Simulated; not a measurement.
# Al₂H₆O₂: single points with varied inputs

Aim: run Al₂H₆O₂ under a spread of inputs, and see what each costs and gives.

Computed with an electronic-structure code, Gaussian basis. Level: the settings change from run to run.

## Step 1: The geometry

The geometry comes from an earlier relaxation with PBE0-D4 in a triple-zeta def2 set; it is a stationary point, not always the lowest conformer.

SMILES `[OH+]1[AlH2-][OH+][AlH2-]1`, 10 atoms, charge 0, spin multiplicity 1.

Atoms are counted from 1 here; the program's logs count them from 0.

Bond lengths: O1–Al2 1.857 Å, O1–Al4 1.857 Å, O1–H5 0.957 Å, Al2–O3 1.857 Å, Al2–H6 1.585 Å, Al2–H7 1.585 Å, O3–Al4 1.857 Å, O3–H8 0.957 Å, Al4–H9 1.585 Å, Al4–H10 1.585 Å. Angles: Al2–O1–Al4 98.5°, Al2–O1–H5 122.7°, Al4–O1–H5 122.7°, O1–Al2–O3 81.5°, O1–Al2–H6 109.0°, O1–Al2–H7 113.8°, O3–Al2–H6 113.8°, O3–Al2–H7 109.0°, H6–Al2–H7 122.5°, Al2–O3–Al4 98.5°, Al2–O3–H8 122.7°, Al4–O3–H8 122.7°, O1–Al4–O3 81.5°, O1–Al4–H9 113.8°, O1–Al4–H10 109.0°, O3–Al4–H9 109.0°, O3–Al4–H10 113.8°, H9–Al4–H10 122.5°.

## Step 2: wB97M-V/cc-pVDZ

Options: unrestricted orbitals.

The input, in.yaml:

```yaml
crystal:
  periodic: [false, false, false]
  atoms:
    - {symbol: O, position_ang: [-1.053695, 0.527767, -0.283599]}
    - {symbol: Al, position_ang: [-0.621484, -0.663689, 1.073911]}
    - {symbol: O, position_ang: [1.053584, -0.527987, 0.283385]}
    - {symbol: Al, position_ang: [0.621477, 0.663832, -1.073841]}
    - {symbol: H, position_ang: [-1.861651, 0.460439, -0.792814]}
    - {symbol: H, position_ang: [-1.348257, -2.045670, 0.799408]}
    - {symbol: H, position_ang: [-0.568705, -0.001391, 2.513356]}
    - {symbol: H, position_ang: [1.861706, -0.461125, 0.792394]}
    - {symbol: H, position_ang: [1.348032, 2.045800, -0.798685]}
    - {symbol: H, position_ang: [0.569014, 0.002034, -2.513525]}
basis:
  gaussian: {orbitals: cc-pVDZ}
magnetization: {spin_polarized: true, initial_magnetization: 0}
hamiltonian: {xc: {name: wB97M-V}}
```

Run with:

```
dft run in.yaml --threads 4 --pin off --events-out ev --progress --plain --max-ram 10444MiB
```

Output, cut to the lines that bear on the results:

```text
Functional definition: wB97M-V
  name "wB97M-V"
  cite "Mardirossian & Head-Gordon, J. Chem. Phys. 144, 214110 (2016) doi:10.1063/1.4952647"
  cite "Becke, J. Chem. Phys. 107, 8554 (1997) doi:10.1063/1.475007"
  cite "Vydrov & Van Voorhis, J. Chem. Phys. 133, 244103 (2010) doi:10.1063/1.3521275"
  # Of w^i u^j: cxij and so on, Table III.
[...]
  gx(w, u) = 1 - cx + cx01*u + cx10*w
  gss(w, u) = css00 + css04*u^4 + css10*w + css20*w^2 + css43*w^4*u^3
  gos(w, u) = cos00 + cos10*w + (cos20 + cos21*u)*w^2 + (cos60 + cos61*u)*w^6
[...]
      + integral(e_c_pw_mod_opposite_spin*gos(b97_w_opposite, b97_u_opposite)) + vv10(b, c)
874 factors; integrals over basis functions are off by at most 1.1e-3 eV
299 factors; integrals over basis functions are off by at most 8.9e-6 eV
[...]
mean field -17387.44268332 eV, -638.9767329802 hartree, gradient 8.0e-5 eV, S^2 0.000000; 0 other end points of the search recorded, 0 dependent functions left out
reference -17387.44274729 eV, -638.9767353310 hartree; 24, 24 occupied and 70, 70 virtual orbitals, 874 factors
Total energy: -17387.44274729 eV, -638.9767353310 hartree
```

Run time: 11 s. Hardware: 4 threads of Arm Neoverse N1, shared host; peak memory 0.47 GiB.

⟨S²⟩ 0.000.

## Step 3: CCSD/6-31G*

Set apart from the defaults: atoms shaken by 0.03 Å, correlated electrons set to all.

The input, in.yaml:

```yaml
crystal:
  periodic: [false, false, false]
  atoms:
    - {symbol: O, position_ang: [-1.052994, 0.515285, -0.251459]}
    - {symbol: Al, position_ang: [-0.565219, -0.680365, 1.043990]}
    - {symbol: O, position_ang: [1.018752, -0.508030, 0.240704]}
    - {symbol: Al, position_ang: [0.637195, 0.673882, -1.048327]}
    - {symbol: H, position_ang: [-1.864638, 0.468496, -0.757588]}
    - {symbol: H, position_ang: [-1.366605, -2.052594, 0.775671]}
    - {symbol: H, position_ang: [-0.540023, -0.053320, 2.471798]}
    - {symbol: H, position_ang: [1.874884, -0.460238, 0.820445]}
    - {symbol: H, position_ang: [1.357180, 2.064776, -0.763541]}
    - {symbol: H, position_ang: [0.551153, -0.030660, -2.565162]}
basis:
  gaussian: {orbitals: "6-31G*"}
hamiltonian: {xc: {name: HF}}
correlation: {method: ccsd, electrons: all}
```

Launched as before.

Output, cut to the lines that bear on the results:

```text
Functional definition: HF
  name "HF"
  cite "Fock, Z. Phys. 61, 126 (1930) doi:10.1007/BF01340294"
  parent pbe
[...]
772 factors; integrals over basis functions are off by at most 5.7e-4 eV
[...]
mean field -17338.23762711 eV, -637.1684805169 hartree, gradient 2.4e-6 eV, S^2 0.000000; 0 other end points of the search recorded, 0 dependent functions left out
reference -17338.23762711 eV, -637.1684805169 hartree; 24, 24 occupied and 56, 56 virtual orbitals, 772 factors
second order -13.70214602 eV of doubles, -0.00000000 eV of singles
cycle   1  -14.11294429 eV  change   -4.1e-1 eV  update   8.7e-2
[...]
cycle   8  -14.60166669 eV  change    5.1e-5 eV  update   3.2e-5
Total energy: -17352.83929381 eV, -637.7050818705 hartree
```

It took 3.6 s on 4 threads of Arm Neoverse N1, shared host; peak memory 0.46 GiB.

T1 0.008.

## Step 4: B2GP-PLYP/def2-mTZVPP

Options: multiplicity 3, relativity set to scalar, the search for lower states set to off.

The input, in.yaml:

```yaml
crystal:
  periodic: [false, false, false]
  atoms:
    - {symbol: O, position_ang: [-1.053695, 0.527767, -0.283599]}
    - {symbol: Al, position_ang: [-0.621484, -0.663689, 1.073911]}
    - {symbol: O, position_ang: [1.053584, -0.527987, 0.283385]}
    - {symbol: Al, position_ang: [0.621477, 0.663832, -1.073841]}
    - {symbol: H, position_ang: [-1.861651, 0.460439, -0.792814]}
    - {symbol: H, position_ang: [-1.348257, -2.045670, 0.799408]}
    - {symbol: H, position_ang: [-0.568705, -0.001391, 2.513356]}
    - {symbol: H, position_ang: [1.861706, -0.461125, 0.792394]}
    - {symbol: H, position_ang: [1.348032, 2.045800, -0.798685]}
    - {symbol: H, position_ang: [0.569014, 0.002034, -2.513525]}
basis:
  gaussian: {orbitals: def2-mTZVPP}
magnetization: {spin_polarized: true, initial_magnetization: 2}
hamiltonian: {xc: {name: B2GP-PLYP}, pseudopotentials: {relativity: scalar}}
scf: {lower_state_search: off}
```

The command is unchanged.

Output, cut to the lines that bear on the results:

```text
Functional definition: B2GP-PLYP
  name "B2GP-PLYP"
  cite "Karton, Tarnopolsky, Lamère, Schatz & Martin, J. Phys. Chem. A 112, 12868 (2008) doi:10.1021/jp801805p"
  cite "Becke, Phys. Rev. A 38, 3098 (1988) doi:10.1103/PhysRevA.38.3098"
  cite "Lee, Yang & Parr, Phys. Rev. B 37, 785 (1988) doi:10.1103/PhysRevB.37.785"
[...]
1110 factors; integrals over basis functions are off by at most 1.2e-3 eV
[...]
mean field -17390.17036462 eV, -639.0769734190 hartree, gradient 2.8e-6 eV, S^2 2.024629; 0 other end points of the search recorded, 0 dependent functions left out
12 core orbitals not correlated: weight in the atoms' cores, before any rotation towards them, 1.000 or more for the frozen orbitals, at most 0.000 for the correlated occupied ones
reference -17390.17051387 eV, -639.0769789038 hartree; 13, 11 occupied and 97, 99 virtual orbitals, 1110 factors
second order -17.90814882 eV of doubles, -0.00000000 eV of singles
Total energy: -17396.61744745 eV, -639.3138993428 hartree
Relativity: scalar
Checks for a lower state left out: stability, starts, cluster_reference, orbital_swaps, neighbouring_geometries, increment
```

Run time: 4.6 s. Hardware: 4 threads of Arm Neoverse N1, shared host; peak memory 0.46 GiB.

⟨S²⟩ 2.025.

## Step 5: r2SCAN50/def2-SVP

This run has coordinates scaled by 0.96, D4 dispersion.

The input, in.yaml:

```yaml
crystal:
  periodic: [false, false, false]
  atoms:
    - {symbol: O, position_ang: [-1.011547, 0.506656, -0.272255]}
    - {symbol: Al, position_ang: [-0.596625, -0.637141, 1.030954]}
    - {symbol: O, position_ang: [1.011440, -0.506867, 0.272050]}
    - {symbol: Al, position_ang: [0.596618, 0.637279, -1.030887]}
    - {symbol: H, position_ang: [-1.787185, 0.442022, -0.761101]}
    - {symbol: H, position_ang: [-1.294327, -1.963843, 0.767431]}
    - {symbol: H, position_ang: [-0.545956, -0.001336, 2.412821]}
    - {symbol: H, position_ang: [1.787238, -0.442680, 0.760698]}
    - {symbol: H, position_ang: [1.294110, 1.963968, -0.766737]}
    - {symbol: H, position_ang: [0.546253, 0.001953, -2.412984]}
basis:
  gaussian: {orbitals: def2-SVP}
hamiltonian: {xc: {name: r2SCAN50}, dispersion: d4}
output: {forces: true}
```

Launched as before.

Output, cut to the lines that bear on the results:

```text
Functional definition: r2SCAN50
  name "r2SCAN50"
  cite "Bursch, Neugebauer, Ehlert & Grimme, J. Chem. Phys. 156, 134105 (2022) doi:10.1063/5.0086040"
  cite "Furness, Kaplan, Ning, Perdew & Sun, J. Phys. Chem. Lett. 11, 8208 (2020) doi:10.1021/acs.jpclett.0c02405"
  cite "Furness, Kaplan, Ning, Perdew & Sun, J. Phys. Chem. Lett. 11, 9248 (2020) doi:10.1021/acs.jpclett.0c03077"
  parent r2scan
[...]
882 factors; integrals over basis functions are off by at most 9.1e-4 eV
[...]
mean field -17377.36805896 eV, -638.6064973638 hartree, gradient 2.2e-5 eV, S^2 0.000000; 0 other end points of the search recorded, 0 dependent functions left out
[...]
reference -17377.36806727 eV, -638.6064976692 hartree; 24, 24 occupied and 70, 70 virtual orbitals, 882 factors
Total energy: -17377.43174290 eV, -638.6088377055 hartree
Atom 0 at    -1.011547     0.506656    -0.272255 Å, force     0.098059     0.726081     0.505620 eV/Å
Atom 1 at    -0.596625    -0.637141     1.030954 Å, force    -0.555430    -0.593058     0.959812 eV/Å
Atom 2 at     1.011440    -0.506867     0.272050 Å, force    -0.098397    -0.725639    -0.505567 eV/Å
Atom 3 at     0.596618     0.637279    -1.030887 Å, force     0.555414     0.593329    -0.959558 eV/Å
Atom 4 at    -1.787185     0.442022    -0.761101 Å, force    -1.864144     0.000329    -1.078617 eV/Å
Atom 5 at    -1.294327    -1.963843     0.767431 Å, force    -0.447468    -0.800028    -0.140683 eV/Å
Atom 6 at    -0.545956    -0.001336     2.412821 Å, force     0.034467     0.359043     0.854370 eV/Å
Atom 7 at     1.787238    -0.442680     0.760698 Å, force     1.864440    -0.001240     1.078252 eV/Å
Atom 8 at     1.294110     1.963968    -0.766737 Å, force     0.447398     0.800001     0.140865 eV/Å
Atom 9 at     0.546253     0.001953    -2.412984 Å, force    -0.034338    -0.358819    -0.854493 eV/Å
Dipole moment:     0.000054    -0.000257    -0.000157 e Å
```

Wall time 3.7 s (4 threads of Arm Neoverse N1, shared host); peak memory 0.46 GiB.

Largest force 2.154 eV/Å, dipole 0.00 D.

## Step 6: r2SCAN50/def2-SVP

The input, in.yaml:

```yaml
crystal:
  periodic: [false, false, false]
  atoms:
    - {symbol: O, position_ang: [-1.053695, 0.527767, -0.283599]}
    - {symbol: Al, position_ang: [-0.621484, -0.663689, 1.073911]}
    - {symbol: O, position_ang: [1.053584, -0.527987, 0.283385]}
    - {symbol: Al, position_ang: [0.621477, 0.663832, -1.073841]}
    - {symbol: H, position_ang: [-1.861651, 0.460439, -0.792814]}
    - {symbol: H, position_ang: [-1.348257, -2.045670, 0.799408]}
    - {symbol: H, position_ang: [-0.568705, -0.001391, 2.513356]}
    - {symbol: H, position_ang: [1.861706, -0.461125, 0.792394]}
    - {symbol: H, position_ang: [1.348032, 2.045800, -0.798685]}
    - {symbol: H, position_ang: [0.569014, 0.002034, -2.513525]}
basis:
  gaussian: {orbitals: def2-SVP}
hamiltonian: {xc: {name: r2SCAN50}}
```

Launched as before.

Output, cut to the lines that bear on the results:

```text
Functional definition: r2SCAN50
  name "r2SCAN50"
  cite "Bursch, Neugebauer, Ehlert & Grimme, J. Chem. Phys. 156, 134105 (2022) doi:10.1063/5.0086040"
  cite "Furness, Kaplan, Ning, Perdew & Sun, J. Phys. Chem. Lett. 11, 8208 (2020) doi:10.1021/acs.jpclett.0c02405"
  cite "Furness, Kaplan, Ning, Perdew & Sun, J. Phys. Chem. Lett. 11, 9248 (2020) doi:10.1021/acs.jpclett.0c03077"
  parent r2scan
[...]
882 factors; integrals over basis functions are off by at most 1.1e-3 eV
[...]
mean field -17377.73922257 eV, -638.6201373746 hartree, gradient 1.7e-5 eV, S^2 0.000000; 0 other end points of the search recorded, 0 dependent functions left out
reference -17377.73923088 eV, -638.6201376800 hartree; 24, 24 occupied and 70, 70 virtual orbitals, 882 factors
Total energy: -17377.73923088 eV, -638.6201376800 hartree
```

Wall time 3 s (4 threads of Arm Neoverse N1, shared host); peak memory 0.46 GiB.

(Part 1 of 2 ends here.)
